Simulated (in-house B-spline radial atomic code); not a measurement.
# Th¹⁷⁺: excited configurations

Wanted: excitation energies of Th¹⁷⁺ as differences of total energies (ΔSCF).

Method: Dirac-Hartree-Fock, average of configuration, Fermi nucleus, basis-set limit. Code: in-house B-spline radial atomic code version 1.

## (1) Starting point

* element: thorium (Z = 90)
* charge: +17
* electrons: 73
* configuration: [Xe] 4f14 5d5
* Hamiltonian: Dirac-Coulomb
* nucleus: Fermi, rms radius 5.785 fm

Outer shells as boxes (Hund's rule):

[Xe] 4f14 5d5
```
[Xe] core
4f [↑↓][↑↓][↑↓][↑↓][↑↓][↑↓][↑↓]
5d [↑ ][↑ ][↑ ][↑ ][↑ ]
```

The boxes draw the filling by Hund's rule, which heavy ions in jj coupling don't follow; these runs average over all states of the configuration.

Settings of the run:

```ini
Z = 90
electrons = 73.0
configuration = [Xe] 4f14 5d5
hamiltonian = dirac
method = hf
spin_polarised = False
nucleus = fermi
rms_radius = 5.7848
mass_number = 232
atomic_mass = 232.038053606
speed_of_light = 137.035999084
```

From the earlier run of the reference: total energy -26417.280781 hartree. Levels, eight at most:

```
orbital  occupation  energy (eV)  <r> (bohr)
  4d5/2           6     -1022.26      0.3726
  4f5/2           6      -686.44      0.3630
  4f7/2           8      -676.57      0.3682
  5s1/2           2      -613.73      0.6839
  5p1/2           2      -547.36      0.7071
  5p3/2           4      -495.00      0.7693
  5d3/2           2      -398.09      0.8320
  5d5/2           3      -389.59      0.8517
```

## (2) Run with [Xe] 4f14 5d4 7s1

Changes to the settings of step 1:

```diff
@@ -2,3 +2,3 @@
 electrons = 73.0
-configuration = [Xe] 4f14 5d5
+configuration = [Xe] 4f14 5d4 7s1
 hamiltonian = dirac
```

Main fields of the result record, rounded:

```text
{
  "status": "converged",
  "iterations": 9,
  "energy [hartree]": {"total": -26409.7400709, "kinetic": 31938.4109895, "nuclear": -66869.7954293, "coulomb": 8955.21643978, "exact_exchange": -433.572070919},
  "breit [hartree]": {"gaunt": 38.71851, "retardation": -4.086548, "frequency_dependence": -0.9004931},
  "qed [hartree]": {"self_energy": 30.82701, "uehling": -7.43255, "wichmann_kroll": 0.3857886},
  "recoil [hartree]": 0.03599976,
  "total_with_corrections [hartree]": -26352.1923507,
  "orbitals [hartree, bohr; first row names the columns]": [
    ["name", "occ", "eps", "<r>"],
    ["1s1/2", 2.0, -4071.2958, 0.014104],
    ["2s1/2", 2.0, -771.34676, 0.058442],
    ["2p1/2", 2.0, -742.71311, 0.047522],
    ["2p3/2", 4.0, -616.38286, 0.057435],
    ["3s1/2", 2.0, -205.68628, 0.15187],
    ["3p1/2", 2.0, -192.72953, 0.143],
    ["3p3/2", 4.0, -163.45849, 0.16078],
    ["3d3/2", 4.0, -142.9094, 0.13906],
    ["3d5/2", 6.0, -136.94846, 0.14436],
    ["4s1/2", 2.0, -62.504827, 0.33072],
    ["4p1/2", 2.0, -56.656328, 0.32968],
    ["4p3/2", 4.0, -48.985243, 0.3637],
    ["4d3/2", 4.0, -39.577122, 0.36187],
    ["4d5/2", 6.0, -38.142614, 0.37236],
    ["5s1/2", 2.0, -23.035558, 0.68079],
    ["5p1/2", 2.0, -20.567155, 0.70341],
    ["5p3/2", 4.0, -18.61623, 0.76474],
    ["4f5/2", 6.0, -25.806978, 0.36245],
    ["4f7/2", 8.0, -25.443551, 0.36762],
    ["5d3/2", 1.6, -15.065553, 0.82461],
    ["5d5/2", 2.4, -14.746535, 0.84366],
    ["7s1/2", 1.0, -6.8743214, 1.9937]
  ],
  "sum_r [bohr^k]": {"-1": 743.1215, "1": 25.86318, "2": 17.61087},
  "energy_minus_base [hartree]": 7.54070987,
  "energy_minus_base_with_corrections [hartree]": 7.54324049
}
```

It took 1.3 s on 1 thread, shared host.

energy_minus_base is the energy less that of the reference run.

## (3) Configuration [Kr] 4d9 4f14 5s2 5p6 5d5 9p1

Changes to the settings of step 2:

```diff
@@ -2,3 +2,3 @@
 electrons = 73.0
-configuration = [Xe] 4f14 5d4 7s1
+configuration = [Kr] 4d9 4f14 5s2 5p6 5d5 9p1
 hamiltonian = dirac
```

Results of the run:

```text
{
  "status": "converged",
  "iterations": 9,
  "energy [hartree]": {"total": -26382.6020685, "kinetic": 31910.9714167, "nuclear": -66743.2525584, "coulomb": 8879.40464275, "exact_exchange": -429.725569477},
  "breit [hartree]": {"gaunt": 38.68158, "retardation": -4.081685, "frequency_dependence": -0.9010974},
  "qed [hartree]": {"self_energy": 30.82666, "uehling": -7.432389, "wichmann_kroll": 0.3857839},
  "recoil [hartree]": 0.03601366,
  "total_with_corrections [hartree]": -26325.0872005,
  "orbitals [hartree, bohr; first row names the columns]": [
    ["name", "occ", "eps", "<r>"],
    ["1s1/2", 2.0, -4072.7078, 0.014104],
    ["2s1/2", 2.0, -772.73171, 0.058438],
    ["2p1/2", 2.0, -744.11012, 0.047519],
    ["2p3/2", 4.0, -617.76782, 0.05743],
    ["3s1/2", 2.0, -206.92493, 0.15182],
    ["3p1/2", 2.0, -193.98141, 0.14295],
    ["3p3/2", 4.0, -164.68998, 0.16071],
    ["3d3/2", 4.0, -144.16043, 0.13914],
    ["3d5/2", 6.0, -138.19333, 0.14444],
    ["4s1/2", 2.0, -63.471314, 0.32993],
    ["4p1/2", 2.0, -57.599379, 0.32873],
    ["4p3/2", 4.0, -49.876229, 0.36245],
    ["4d3/2", 3.6, -40.557298, 0.35968],
    ["4d5/2", 5.4, -39.110212, 0.36995],
    ["4f5/2", 6.0, -26.752302, 0.35913],
    ["4f7/2", 8.0, -26.383647, 0.36413],
    ["5s1/2", 2.0, -23.618045, 0.67589],
    ["5p1/2", 2.0, -21.147438, 0.69739],
    ["5p3/2", 4.0, -19.150134, 0.75764],
    ["5d3/2", 2.0, -15.522834, 0.81527],
    ["5d5/2", 3.0, -15.191945, 0.83417],
    ["9p1/2", 0.33333, -3.270897, 4.0979],
    ["9p3/2", 0.66667, -3.1563646, 4.2478]
  ],
  "sum_r [bohr^k]": {"-1": 741.7155, "1": 28.36091, "2": 33.20074},
  "energy_minus_base [hartree]": 34.6787123,
  "energy_minus_base_with_corrections [hartree]": 34.6483907
}
```

It took 1.6 s on 1 thread, shared host.

## (4) [Kr] 4d9 4f14 5s2 5p6 5d5 5f1

Changes to the settings of step 3:

```diff
@@ -2,3 +2,3 @@
 electrons = 73.0
-configuration = [Kr] 4d9 4f14 5s2 5p6 5d5 9p1
+configuration = [Kr] 4d9 4f14 5s2 5p6 5d5 5f1
 hamiltonian = dirac
```

Results of the run:

```text
{
  "status": "converged",
  "iterations": 9,
  "energy [hartree]": {"total": -26389.8171604, "kinetic": 31917.5615611, "nuclear": -66809.9768659, "coulomb": 8932.79313517, "exact_exchange": -430.19499074},
  "breit [hartree]": {"gaunt": 38.67761, "retardation": -4.081206, "frequency_dependence": -0.9008407},
  "qed [hartree]": {"self_energy": 30.82525, "uehling": -7.432183, "wichmann_kroll": 0.3857728},
  "recoil [hartree]": 0.03601644,
  "total_with_corrections [hartree]": -26332.306733,
  "orbitals [hartree, bohr; first row names the columns]": [
    ["name", "occ", "eps", "<r>"],
    ["1s1/2", 2.0, -4071.96, 0.014104],
    ["2s1/2", 2.0, -771.96526, 0.058438],
    ["2p1/2", 2.0, -743.34753, 0.047519],
    ["2p3/2", 4.0, -617.00138, 0.057429],
    ["3s1/2", 2.0, -206.1456, 0.15183],
    ["3p1/2", 2.0, -193.20272, 0.14295],
    ["3p3/2", 4.0, -163.91239, 0.16071],
    ["3d3/2", 4.0, -143.38378, 0.13915],
    ["3d5/2", 6.0, -137.41649, 0.14445],
    ["4s1/2", 2.0, -62.720702, 0.33002],
    ["4p1/2", 2.0, -56.849045, 0.32884],
    ["4p3/2", 4.0, -49.132101, 0.36261],
    ["4d3/2", 3.6, -39.813998, 0.35988],
    ["4d5/2", 5.4, -38.3686, 0.37019],
    ["4f5/2", 6.0, -26.011395, 0.35954],
    ["4f7/2", 8.0, -25.643589, 0.36456],
    ["5s1/2", 2.0, -22.942228, 0.678],
    ["5p1/2", 2.0, -20.482893, 0.70013],
    ["5p3/2", 4.0, -18.506364, 0.7614],
    ["5d3/2", 2.0, -14.910673, 0.82155],
    ["5d5/2", 3.0, -14.586093, 0.84095],
    ["5f5/2", 0.42857, -10.458446, 0.98044],
    ["5f7/2", 0.57143, -10.402674, 0.98878]
  ],
  "sum_r [bohr^k]": {"-1": 742.4569, "1": 25.21497, "2": 14.81042},
  "energy_minus_base [hartree]": 27.4636204,
  "energy_minus_base_with_corrections [hartree]": 27.4288582
}
```

Run time: 1.3 s. Hardware: 1 thread, shared host.

## (5) Configuration [Xe] 4f14 5d4 9f1

Changes to the settings of step 4:

```diff
@@ -2,3 +2,3 @@
 electrons = 73.0
-configuration = [Kr] 4d9 4f14 5s2 5p6 5d5 5f1
+configuration = [Xe] 4f14 5d4 9f1
 hamiltonian = dirac
```

Results of the run:

```text
{
  "status": "converged",
  "iterations": 9,
  "energy [hartree]": {"total": -26405.3479635, "kinetic": 31932.8919775, "nuclear": -66836.4401646, "coulomb": 8931.68886424, "exact_exchange": -433.488640612},
  "breit [hartree]": {"gaunt": 38.71413, "retardation": -4.086036, "frequency_dependence": -0.9006059},
  "qed [hartree]": {"self_energy": 30.82215, "uehling": -7.431367, "wichmann_kroll": 0.3857305},
  "recoil [hartree]": 0.03599221,
  "total_with_corrections [hartree]": -26347.807965,
  "orbitals [hartree, bohr; first row names the columns]": [
    ["name", "occ", "eps", "<r>"],
    ["1s1/2", 2.0, -4071.647, 0.014104],
    ["2s1/2", 2.0, -771.68503, 0.058441],
    ["2p1/2", 2.0, -743.05533, 0.047522],
    ["2p3/2", 4.0, -616.72318, 0.057435],
    ["3s1/2", 2.0, -206.01527, 0.15187],
    ["3p1/2", 2.0, -193.06149, 0.14299],
    ["3p3/2", 4.0, -163.78965, 0.16078],
    ["3d3/2", 4.0, -143.2422, 0.13906],
    ["3d5/2", 6.0, -137.28096, 0.14435],
    ["4s1/2", 2.0, -62.826908, 0.33072],
    ["4p1/2", 2.0, -56.981736, 0.32966],
    ["4p3/2", 4.0, -49.309522, 0.36366],
    ["4d3/2", 4.0, -39.902246, 0.36182],
    ["4d5/2", 6.0, -38.467363, 0.37231],
    ["5s1/2", 2.0, -23.340228, 0.68069],
    ["5p1/2", 2.0, -20.875558, 0.70296],
    ["5p3/2", 4.0, -18.92105, 0.76405],
    ["4f5/2", 6.0, -26.132349, 0.36236],
    ["4f7/2", 8.0, -25.768773, 0.36752],
    ["5d3/2", 1.6, -15.368046, 0.8235],
    ["5d5/2", 2.4, -15.047809, 0.84246],
    ["9f5/2", 0.42857, -2.4852155, 5.1179],
    ["9f7/2", 0.57143, -2.4786363, 5.1322]
  ],
  "sum_r [bohr^k]": {"-1": 742.7509, "1": 28.98498, "2": 42.67952},
  "energy_minus_base [hartree]": 11.9328173,
  "energy_minus_base_with_corrections [hartree]": 11.9276262
}
```

It took 1.4 s on 1 thread, shared host.

## (6) [Xe] 4f14 5d4 9p1

Changes to the settings of step 5:

```diff
@@ -2,3 +2,3 @@
 electrons = 73.0
-configuration = [Xe] 4f14 5d4 9f1
+configuration = [Xe] 4f14 5d4 9p1
 hamiltonian = dirac
```

Results of the run:

```text
{
  "status": "converged",
  "iterations": 9,
  "energy [hartree]": {"total": -26406.0503191, "kinetic": 31933.7719677, "nuclear": -66841.0152923, "coulomb": 8934.68993242, "exact_exchange": -433.496926846},
  "breit [hartree]": {"gaunt": 38.71607, "retardation": -4.086327, "frequency_dependence": -0.900698},
  "qed [hartree]": {"self_energy": 30.82241, "uehling": -7.431387, "wichmann_kroll": 0.385732},
  "recoil [hartree]": 0.03599346,
  "total_with_corrections [hartree]": -26348.508527,
  "orbitals [hartree, bohr; first row names the columns]": [
    ["name", "occ", "eps", "<r>"],
    ["1s1/2", 2.0, -4071.5976, 0.014104],
    ["2s1/2", 2.0, -771.64067, 0.058442],
    ["2p1/2", 2.0, -743.01016, 0.047522],
    ["2p3/2", 4.0, -616.67889, 0.057435],
    ["3s1/2", 2.0, -205.9747, 0.15187],
    ["3p1/2", 2.0, -193.02083, 0.14299],
    ["3p3/2", 4.0, -163.74915, 0.16078],
    ["3d3/2", 4.0, -143.20103, 0.13906],
    ["3d5/2", 6.0, -137.2399, 0.14435],
    ["4s1/2", 2.0, -62.786339, 0.33072],
    ["4p1/2", 2.0, -56.941255, 0.32966],
    ["4p3/2", 4.0, -49.268919, 0.36366],
    ["4d3/2", 4.0, -39.861178, 0.36182],
    ["4d5/2", 6.0, -38.426278, 0.3723],
    ["5s1/2", 2.0, -23.299613, 0.68067],
    ["5p1/2", 2.0, -20.834891, 0.70294],
    ["5p3/2", 4.0, -18.880416, 0.76403],
    ["4f5/2", 6.0, -26.091115, 0.36236],
    ["4f7/2", 8.0, -25.727515, 0.36752],
    ["5d3/2", 1.6, -15.326892, 0.82354],
    ["5d5/2", 2.4, -15.006694, 0.84251],
    ["9p1/2", 0.33333, -3.2597407, 4.1115],
    ["9p3/2", 0.66667, -3.1458464, 4.2616]
  ],
  "sum_r [bohr^k]": {"-1": 742.8017, "1": 28.07047, "2": 32.92374},
  "energy_minus_base [hartree]": 11.2304617,
  "energy_minus_base_with_corrections [hartree]": 11.2270642
}
```

Run time: 1.4 s. Hardware: 1 thread, shared host.

## (7) Energies above the reference

| net move | configuration | energy above the reference (eV) | with Breit, QED, recoil (eV) | largest <r> (bohr) |
| --- | --- | --- | --- | --- |
| 5d → 7s | [Xe] 4f14 5d4 7s1 | 205.19 | 205.26 | 1.99 |
| 5d → 9p | [Xe] 4f14 5d4 9p1 | 305.60 | 305.50 | 4.26 |
| 5d → 9f | [Xe] 4f14 5d4 9f1 | 324.71 | 324.57 | 5.13 |
| 4d → 5f | [Kr] 4d9 4f14 5s2 5p6 5d5 5f1 | 747.32 | 746.38 | 0.989 |
| 4d → 9p | [Kr] 4d9 4f14 5s2 5p6 5d5 9p1 | 943.66 | 942.83 | 4.25 |

Quantum defects of the promoted electron, δ = n − ζ/√(−2ε) with ζ = 18 and ε its orbital energy in hartree:

| promotion | δ |
| --- | --- |
| 5d → 7s | 2.146 |
| 5d → 9p | 1.867 |
| 5d → 9f | 0.920 |
| 4d → 9p | 1.879 |

The energies run from 205.19 eV (5d → 7s) to 943.66 eV (4d → 9p). 2 of them lie more than 2 % above the ionisation threshold that Koopmans' theorem gives (389.59 eV), where such states can decay by emitting an electron. Two partly filled shells share a symmetry and can mix in the average, which may lower the energy, for: 4d → 5f; 4d → 9p. These are averages over configurations, without correlation, not spectroscopic levels.
